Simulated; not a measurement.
# BiBr3: a relaxation, part 4 of 4

The task: find the equilibrium cell of BiBr3.

DFT PBE+D3(BJ), scalar-relativistic, plane waves, PAW. Earlier steps stand in the parts before.

### Step 5. Changed: starting moments, spin_polarized true

Input file input.yaml:

```yaml
crystal:
  lattice:
    - [3.5803911322, -6.1839814152, -0.0007044555]
    - [3.5803911322, 6.1839814152, -0.0007044555]
    - [-2.3905205615, 0.0, 6.4326137459]
  atoms:
    - { symbol: Bi, position: [0.8335615311, 0.1664384689, 0.0], spin: 0.2 }
    - { symbol: Bi, position: [0.1664384689, 0.8335615311, 0.0], spin: 0.2 }
    - { symbol: Br, position: [0.2453602922, 0.2453602922, 0.2613249691], spin: 0.2 }
    - { symbol: Br, position: [0.7546397078, 0.7546397078, 0.7386750309], spin: 0.2 }
    - { symbol: Br, position: [0.5859860834, 0.9249796934, 0.2569474651], spin: 0.2 }
    - { symbol: Br, position: [0.0750203066, 0.4140139166, 0.7430525349], spin: 0.2 }
    - { symbol: Br, position: [0.4140139166, 0.0750203066, 0.7430525349], spin: 0.2 }
    - { symbol: Br, position: [0.9249796934, 0.5859860834, 0.2569474651], spin: 0.2 }
basis:
  ecutwfc: 420
kpoints:
  mp_grid: { grid: [4, 4, 4] }
hamiltonian:
  xc: pbe
  dispersion: d3bj
scf:
  occupations: { method: gaussian, width: 0.02 }
output:
  forces: true
  eigenvalues: true
  stress: true
relax:
  adjacent_minimum: "off"
  f_tol: 0.005
  max_steps: 80
  cell: { stress_tol: 0.05 }
magnetization:
  spin_polarized: true
```

Command:

```console
$ dft run input.yaml --threads 2 --pin off --max-ram 5120MiB --backend cpu --events-out ev --progress --plain --runs-dir out
```

Output:

```text
Warning: RAYON_NUM_THREADS=2 ignored (pool sized by the plan → 2); use --threads N
Engine: dft, aarch64-unknown-linux-gnu
Pseudopotentials: kind: paw
Pseudopotential: Bi, paw, valence charge 15, recommended cutoff 420 eV (normal), Bi.paw
Pseudopotential: Br, paw, valence charge 7, recommended cutoff 420 eV (normal), Br.paw
Functional definition: PBE
  parameter kappa = 0.804
  parameter beta = 0.06672455060314922
  exchange = pbe_x(kappa = kappa, mu = beta*pi^2/3)
  correlation = pbe_c(beta = beta)
Crystal: 8 atoms, lattice volume = 284.829 Å³
Basis set: ecut = 420 eV, 5561 PW (Γ), exchange–correlation on 96×96×96 points (8 copies of the dense FFT grid, shifted against one another)
Bands: 45, of which v1, the nominal top of the filled ones, is band 36 counted from 1 (35 counted from 0)
Symmetry: 4 space group operations
Space group: C2/m (ITA 12), of the structure as read, at distance tolerance 6.6e-5 Å
Magnetic group: BNS 12.58 (UNI 65), of the structure as read, at distance tolerance 6.6e-5 Å
k-points: 24 of 64
Non-local potential: Bi, projectors of the file, l = 0: 2, l = 1: 2, l = 2: 2, l = 3: 2
Non-local potential: Br, projectors of the file, l = 0: 2, l = 1: 2, l = 2: 2
PAW form: soft (Blöchl's): semilocal exchange-correlation on the pseudo side does not see the compensation charge
PAW one-centre angular grid: Bi, 590 points (default); XC on 64 Gauss nodes
PAW one-centre angular grid: Br, 110 points (default); XC on 64 Gauss nodes
Initial density: superposition of atomic densities (chi_scale 0.1, normalization cell, long waves kept (reshape's long-wave potential 0.07 eV rms))
Starting moments: Σ|m| = 1.6 μB on 8 of 8 sites
Initial wavefunctions: pseudopotential atomic-orbital guess
Functional: x = pbe(κ = 0.804, μ = 0.2195149727645171), c = pbe(β = 0.06672455060314922)
iter 1 solved again at ethr=1.11e-3 eV; its pass at ethr=3.10e-3 eV (dr2=8.02e-1 eV) is discarded
SCF iter   1: F=—  HF=-41500.246532 eV  |F-HF|=—  |Δ(HF+E_count)|=         —  Δρ=1.15e-2 (↑8.49e-3 ↓1.15e-2)  dr2=8.08e-1  dr2_m=7.64e-2  M=0.000 μB ∫|m|=0.109 μB  β_m=0.30  ethr=1.11e-3  ⟨swp⟩=1.1  Hψ=13901  notcnv=0
preconditioner: auto → Resta (q_TF=auto, 2.169 Å⁻¹)  ε∞=3.6  [insulator: Δε(μ)=2.570 eV  Ē_g=9.935 eV  σ=0.020 eV  W_gap=1.00  n_scr=48 (ndim 8)  ℏωp=15.9 eV  f_vac=0.058  D(μ)=0.00/eV (n_scr^D=0)  ε∞_Penn≈3.6]
spin=Collinear: Resta preconditioning applied to the charge; magnetization (m = ρ↑ − ρ↓) channel mixes plain (no charge-response kernel on spin).
SCF iter   2: F=—  HF=-41500.189502 eV  |F-HF|=—  |Δ(HF+E_count)|=   5.70e-2  Δρ=8.18e-3 (↑6.22e-3 ↓8.18e-3)  dr2=4.14e-1  dr2_m=3.80e-2  M=0.000 μB ∫|m|=0.084 μB  β_m=0.30  ethr=1.11e-3  ⟨swp⟩=1.0  Hψ=2160  notcnv=0
SCF iter   3: F=—  HF=-41500.168607 eV  |F-HF|=—  |Δ(HF+E_count)|=   2.09e-2  Δρ=3.37e-3 (↑3.37e-3 ↓2.73e-3)  dr2=2.27e-2  dr2_m=1.89e-2  M=0.000 μB ∫|m|=0.064 μB  β_m=0.30  ethr=5.75e-4  ⟨swp⟩=3.8  Hψ=4660  notcnv=0
SCF iter   4: F=—  HF=-41500.176323 eV  |F-HF|=—  |Δ(HF+E_count)|=   7.72e-3  Δρ=2.10e-3 (↑2.10e-3 ↓1.96e-3)  dr2=4.50e-3  dr2_m=9.48e-3  M=0.000 μB ∫|m|=0.049 μB  β_m=0.30  ethr=3.16e-5  ⟨swp⟩=3.1  Hψ=3791  notcnv=0  defer=6
SCF iter   5: F=—  HF=-41500.182477 eV  |F-HF|=—  |Δ(HF+E_count)|=   6.15e-3  Δρ=1.42e-3 (↑1.42e-3 ↓1.33e-3)  dr2=6.29e-4  dr2_m=4.77e-3  M=0.000 μB ∫|m|=0.038 μB  β_m=0.30  ethr=6.25e-6  ⟨swp⟩=2.0  Hψ=3545  notcnv=0  defer=9
SCF iter   6: F=—  HF=-41500.184715 eV  |F-HF|=—  |Δ(HF+E_count)|=   2.24e-3  Δρ=9.85e-4 (↑9.46e-4 ↓9.85e-4)  dr2=1.04e-4  dr2_m=2.41e-3  M=0.000 μB ∫|m|=0.029 μB  β_m=0.30  ethr=8.73e-7  ⟨swp⟩=2.1  Hψ=3136  notcnv=0  defer=9
SCF iter   7: F=—  HF=-41500.185633 eV  |F-HF|=—  |Δ(HF+E_count)|=   9.18e-4  Δρ=6.95e-4 (↑6.75e-4 ↓6.95e-4)  dr2=3.31e-5  dr2_m=1.22e-3  M=0.000 μB ∫|m|=0.023 μB  β_m=0.30  ethr=1.45e-7  ⟨swp⟩=2.0  Hψ=3069  notcnv=0  defer=9
Mixer restart at iter 7: flushing history
spin-set hold released at iteration 7 (site moments contracting): the magnetisation degrees of freedom join the quasi-Newton model from the next iteration; the mixer history was flushed
SCF iter   8: F=—  HF=-41500.186182 eV  |F-HF|=—  |Δ(HF+E_count)|=   5.50e-4  Δρ=4.94e-4 (↑4.83e-4 ↓4.94e-4)  dr2=1.91e-5  dr2_m=6.20e-4  M=0.000 μB ∫|m|=0.018 μB  β_m=0.65  ethr=4.59e-8  ⟨swp⟩=2.2  Hψ=3027  notcnv=0  defer=9
SCF iter   9: F=—  HF=-41500.186656 eV  |F-HF|=—  |Δ(HF+E_count)|=   4.73e-4  Δρ=2.32e-5 (↑2.13e-5 ↓2.32e-5)  dr2=1.77e-6  dr2_m=1.14e-6  M=0.000 μB ∫|m|=0.003 μB  β_m=0.82  ethr=2.65e-8  ⟨swp⟩=2.8  Hψ=4749  notcnv=0  defer=9
SCF iter  10: F=—  HF=-41500.186660 eV  |F-HF|=—  |Δ(HF+E_count)|=   4.03e-6  Δρ=8.24e-6 (↑8.24e-6 ↓6.71e-6)  dr2=4.96e-7  dr2_m=1.11e-7  M=0.000 μB ∫|m|=0.001 μB  β_m=0.91  ethr=2.46e-9  ⟨swp⟩=2.0  Hψ=3270  notcnv=0  defer=9
SCF iter  11: F=—  HF=-41500.186661 eV  |F-HF|=—  |Δ(HF+E_count)|=   1.11e-6  Δρ=1.79e-6 (↑1.79e-6 ↓1.22e-6)  dr2=6.83e-8  dr2_m=8.03e-10  M=0.000 μB ∫|m|=0.000 μB  β_m=0.89  ethr=1.39e-10  ⟨swp⟩=6.9  Hψ=10077  notcnv=0
SCF iter  12: F=—  HF=-41500.186661 eV  |F-HF|=—  |Δ(HF+E_count)|=   3.86e-8  Δρ=8.74e-7 (↑5.83e-7 ↓8.74e-7)  dr2=6.25e-9  dr2_m=1.00e-9  M=0.000 μB ∫|m|=0.000 μB  β_m=0.95  ethr=9.48e-11  ⟨swp⟩=5.0  Hψ=7063  notcnv=0
SCF iter  13: F=-41500.186661 eV  HF=-41500.186661 eV  |F-HF|=2.62e-10  |Δ(HF+E_count)|=   1.28e-8  Δρ=1.29e-7 (↑1.29e-7 ↓1.15e-7)  dr2=1.30e-10  dr2_m=2.85e-11  M=0.000 μB ∫|m|=0.000 μB  ethr=8.68e-12  ⟨swp⟩=3.6  Hψ=5140  notcnv=0
WARN: the starting moments were not kept: the SCF closed with an absolute magnetisation of 1.4e-5 μB, where they sum to 1.6 μB in size (8 sites). That is at most 0.1 of that sum. Measured as dr2_m measures the in/out step, that magnetisation stands 4.6e-12 eV from none, at or under the dr2_threshold of 1.0e-7 eV: it is no larger than a step whose dr2_m would equal this threshold. The system may hold no moment; this SCF shows only that its start led to no more than that. To try another start: raise the starting moments (crystal.atoms[].spin, magnetization.per_species, magnetization.initial_magnetization, or on a non-collinear deck that types none of these the spinor_matrix: blocks that start its atoms; where the total moment is fixed, keep their sum and leave initial_magnetization as it is; typed ones take the place of any that the run laid by itself, positive ones on a crystal's lanthanoids without a Hubbard term where scf.initial_density.shell_occupations: [] is typed) or, if the notice of its spin-set hold's release reads "site moments contracting" or "site moments show no strong build", lengthen the hold (scf.mixing.spin_hold: { on: { confirm: 4 } }). Each may lead to a state that holds a moment. A second SCF, from the converged charge density, with the starting moments and any scf.initial_density.shell_occupations laid on it anew, would have followed, and was not run: the deck does not ask for one (magnetization.retry_lost_moments is false, the default). To let it run, set magnetization.retry_lost_moments: true and run the deck again, where that key's refused combinations let it; where memory then withholds it, that run's warning says so.
SCF 1 converged in 13 iterations: F = -41500.186661 eV  dr2 = 1.30e-10
relax step   1: F+E_penalty+E_count = -41500.18666096 eV  Δ(F+E_penalty+E_count) = +0.000e0 eV  max|allowed force component| = 2.243e-2 eV/Å  Δτ_max = 0.0000 Å  P = +0.023 GPa  Ω = 284.829 Å³  (13 SCF iters, dr2 threshold 1.00e-7 eV, accepted)
[... 16 lines left out ...]
relax step   2: F+E_penalty+E_count = -41500.18687506 eV  Δ(F+E_penalty+E_count) = -2.141e-4 eV  max|allowed force component| = 6.223e-3 eV/Å  Δτ_max = 0.0081 Å  P = +0.000 GPa  Ω = 285.328 Å³  energy of the carried Pulay correction = -5.046e-5 eV  (6 SCF iters, dr2 threshold 3.14e-8 eV, accepted)
[... 12 lines left out ...]
relax step   3: F+E_penalty+E_count = -41500.18697047 eV  Δ(F+E_penalty+E_count) = -9.541e-5 eV  max|allowed force component| = 5.719e-3 eV/Å  Δτ_max = 0.0081 Å  P = -0.013 GPa  Ω = 285.295 Å³  energy of the carried Pulay correction = -4.714e-5 eV  (6 SCF iters, dr2 threshold 2.42e-9 eV, accepted)
[... 13 lines left out ...]
relax step   4: F+E_penalty+E_count = -41500.18700644 eV  Δ(F+E_penalty+E_count) = -3.596e-5 eV  max|allowed force component| = 4.704e-3 eV/Å  Δτ_max = 0.0040 Å  P = -0.003 GPa  Ω = 285.268 Å³  energy of the carried Pulay correction = -4.439e-5 eV  (6 SCF iters, dr2 threshold 2.04e-9 eV, accepted)
[... 12 lines left out ...]
relax step   5: F+E_penalty+E_count = -41500.18704657 eV  Δ(F+E_penalty+E_count) = -4.013e-5 eV  max|allowed force component| = 4.706e-3 eV/Å  Δτ_max = 0.0000 Å  P = -0.003 GPa  Ω = 285.268 Å³  stress off target by 8.93e-3 GPa  SCF on the basis re-selected at this cell (its energy is not comparable with the rows above)  (5 SCF iters)
basis re-selected at this cell: Δ(F+E_penalty+E_count) = -4.013e-5 eV, ΔP = -0.000 GPa vs the last step (what re-selecting the basis moved, of the pressure what is left beyond the Pulay correction that the steps carried, after the strain that the cell walked since its last selection, with what the two solves' SCF thresholds leave and, on support functions, any second-order correction that the steps lacked; it is no measure of the basis error at this ecutwfc). This SCF's stress stands 8.93e-3 GPa from its target on what of the cell is left free (relax.cell.stress_tol is 5.00e-2 GPa) and its largest allowed force component is 4.71e-3 eV/Å (relax.f_tol is 5.00e-3 eV/Å): within both
SCF converged after 5 iterations
Magnetization: 0.0000 μB (36.0000 up, 36.0000 down)
Absolute magnetization: 0.0000 μB (∫|ρ↑−ρ↓|, with the PAW one-centre terms)
Spin contamination: 0.0000 ħ² per cell (⟨S²⟩ above its minimum at these occupations)
Per-site moments (μB) at R_I (Å): [(1.362595538972899e-11, 1.1896815875841404), (1.3625931377171369e-11, 1.1896815875841404), (5.750482563551149e-10, 1.1923948073998296), (5.75048217703609e-10, 1.1923948073998305), (-4.517605581516259e-10, 1.1896815875841404), (-4.517605591285412e-10, 1.1896815875841407), (-4.51760551601005e-10, 1.1896815875841407), (-4.517605594802898e-10, 1.1896815875841404)]
Free energy (F): -41500.187047 eV
Harris-Foulkes:  -41500.187047 eV  (|F-HF|=7.28e-12)
Internal energy: -41500.187047 eV  (E = F + TS)
E sigma→0 (E₀):  -41500.187047 eV
Fermi energy:    4.020015 eV
--- Per-component energies (eV) ---
  E_band       = -509.457006
  E_kinetic    = 1397.344864
  E_local      = -5790.754205  (includes V_loc(G=0)·N_el)
  E_nonlocal   = 1547.644048
  E_hartree    = 1942.434766
  E_xc         = -1887.936112
  E_vxc        = -907.060667  (∫ρ·V_xc dr)
  E_paw        = -34805.413928  (= ΣΔE_a)
  E_vpaw       = -641.500042  (= ΣTr[D̂ρ^β])
  E_aug_tail   = -0.000872  (compensation charges beyond the density's cutoff)
  E_ewald      = -3901.515520
  E_disp       = -1.990088  (pairwise vdW)
  E_smearing   = -0.000000  (= −TS)
  E_closure    = 0.000000  (closes the sum)
  Σ components = -41500.187047   (vs F -41500.187047, Δ=0.00e0)
--- Forces (eV/Å), atoms counted from 1 ---
  atom   1  Bi    -0.00000000     0.00470594     0.00000000
  atom   2  Bi     0.00000000    -0.00470594     0.00000000
  atom   3  Br     0.00104346     0.00000000     0.00182799
  atom   4  Br    -0.00104346    -0.00000000    -0.00182799
  atom   5  Br    -0.00065911     0.00193217    -0.00141781
  atom   6  Br     0.00065911     0.00193217     0.00141781
  atom   7  Br     0.00065911    -0.00193217     0.00141781
  atom   8  Br    -0.00065911    -0.00193217    -0.00141781
  max |Σ_I F_I| component: 2.17e-19 eV/Å
--- Stress (GPa, compression-positive) ---
        0.002301      -0.000000       0.007338
       -0.000000      -0.008485      -0.000000
        0.007338      -0.000000      -0.004135
  P = ⅓ Tr σ = -0.0034 GPa (-0.034 kbar)
--- Band table (eV; the first three rows and the last of 48) ---
  k-point 0 ↑: bands = ["-19.6552", "-19.6551", "-19.6479", "-19.6478", "-19.6348", "-19.6311", "-19.6310", "-19.6271", "-19.6269", "-19.6243", "-11.5588", "-10.6939", "-10.6593", "-10.6474", "-10.5515", "-10.5453", "-7.2593", "-6.4469", "-0.8143", "-0.7780", "-0.4876", "0.0285", "0.1366", "0.5789", "0.8390", "1.2552", "1.3745", "1.4704", "1.5311", "1.9222", "1.9814", "2.0624", "2.0960", "2.1173", "2.3203", "2.4822", "5.5466", "6.1136", "6.2543", "6.4904", "6.7390", "7.3308", "9.1193", "10.8971", "11.1160"]
[... 3 lines left out ...]
--- Relaxed structure (4 steps of the walk, 4 accepted, 1 SCFs on fresh bases) ---
  F+E_penalty+E_count = -41500.18704657 eV   max|allowed force component| = 4.706e-3 eV/Å   (the final SCF, on the basis selected at the relaxed cell)
  cell:  # Å, volume = 285.2680 Å³
    - [3.5766044370252095, -6.197698477683177, 0.006552329768291627]
    - [3.5766044370252095, 6.197698477683177, 0.006552329768291629]
    - [-2.3749550539169437, -5.245011512589423e-19, 6.430251602710635]
  atoms:
    - { symbol: Bi, position: [0.8336052336117984, 0.16639476638820153, 0.0] }
    - { symbol: Bi, position: [0.16639476638820153, 0.8336052336117984, 0.0] }
    - { symbol: Br, position: [0.24330011987505737, 0.24330011987505737, 0.2621564505627864] }
    - { symbol: Br, position: [0.7566998801249424, 0.7566998801249424, 0.7378435494372132] }
    - { symbol: Br, position: [0.5840233569119868, 0.9228988012346919, 0.256261720987179] }
    - { symbol: Br, position: [0.0771011987653076, 0.41597664308801285, 0.743738279012821] }
    - { symbol: Br, position: [0.41597664308801285, 0.0771011987653076, 0.743738279012821] }
    - { symbol: Br, position: [0.9228988012346919, 0.5840233569119868, 0.256261720987179] }
```

Run time: 2.2 min. Hardware: 2 threads of Arm Neoverse V1, shared host; peak memory 0.82 GiB.

```tsv
run	ending	energy change	pressure (GPa)	gap (eV)	force (eV/Å)	cycles	time
step 4	converged	0	0.0	2.69	0.00	-	60 s
variant	converged	0.0 meV/atom	0.0	2.69	0.00	-	2.2 min
```

With the changed spin polarisation the energy stays within 0.5 meV/atom: no moment survives, so both runs end on the same non-magnetic state.

### Step 6. Outcome

This closing draws on all 4 parts. Changes of volume or cell count from the first structure of part 1.

```
                                                               quantity                                                                        value
                                            relaxed cell (conventional)  a = 7.153 Å, b = 12.396 Å, c = 6.855 Å, α = 90.00°, β = 110.16°, γ = 90.00°
                                                   space group (0.01 Å)                                                                C2/m (No. 12)
                                                                 volume                                                                35.66 Å³/atom
                                                        gap on the mesh                                                                      2.69 eV
step 5, run with starting moments, spin_polarized true (against step 4)                                                                 0.0 meV/atom
```

What this shows: The relaxed volume is 2.0 % smaller than at the start. The start is a reported cell, which holds thermal expansion that this zero-temperature run lacks. Spin-orbit coupling is left out, which matters for the bands of Bi.

These are semilocal Kohn-Sham gaps, which aren't the measured quantity. Such gaps usually fall short of the measured ones; spin-orbit coupling, left out here, narrows gaps with Bi, so the two errors partly cancel.
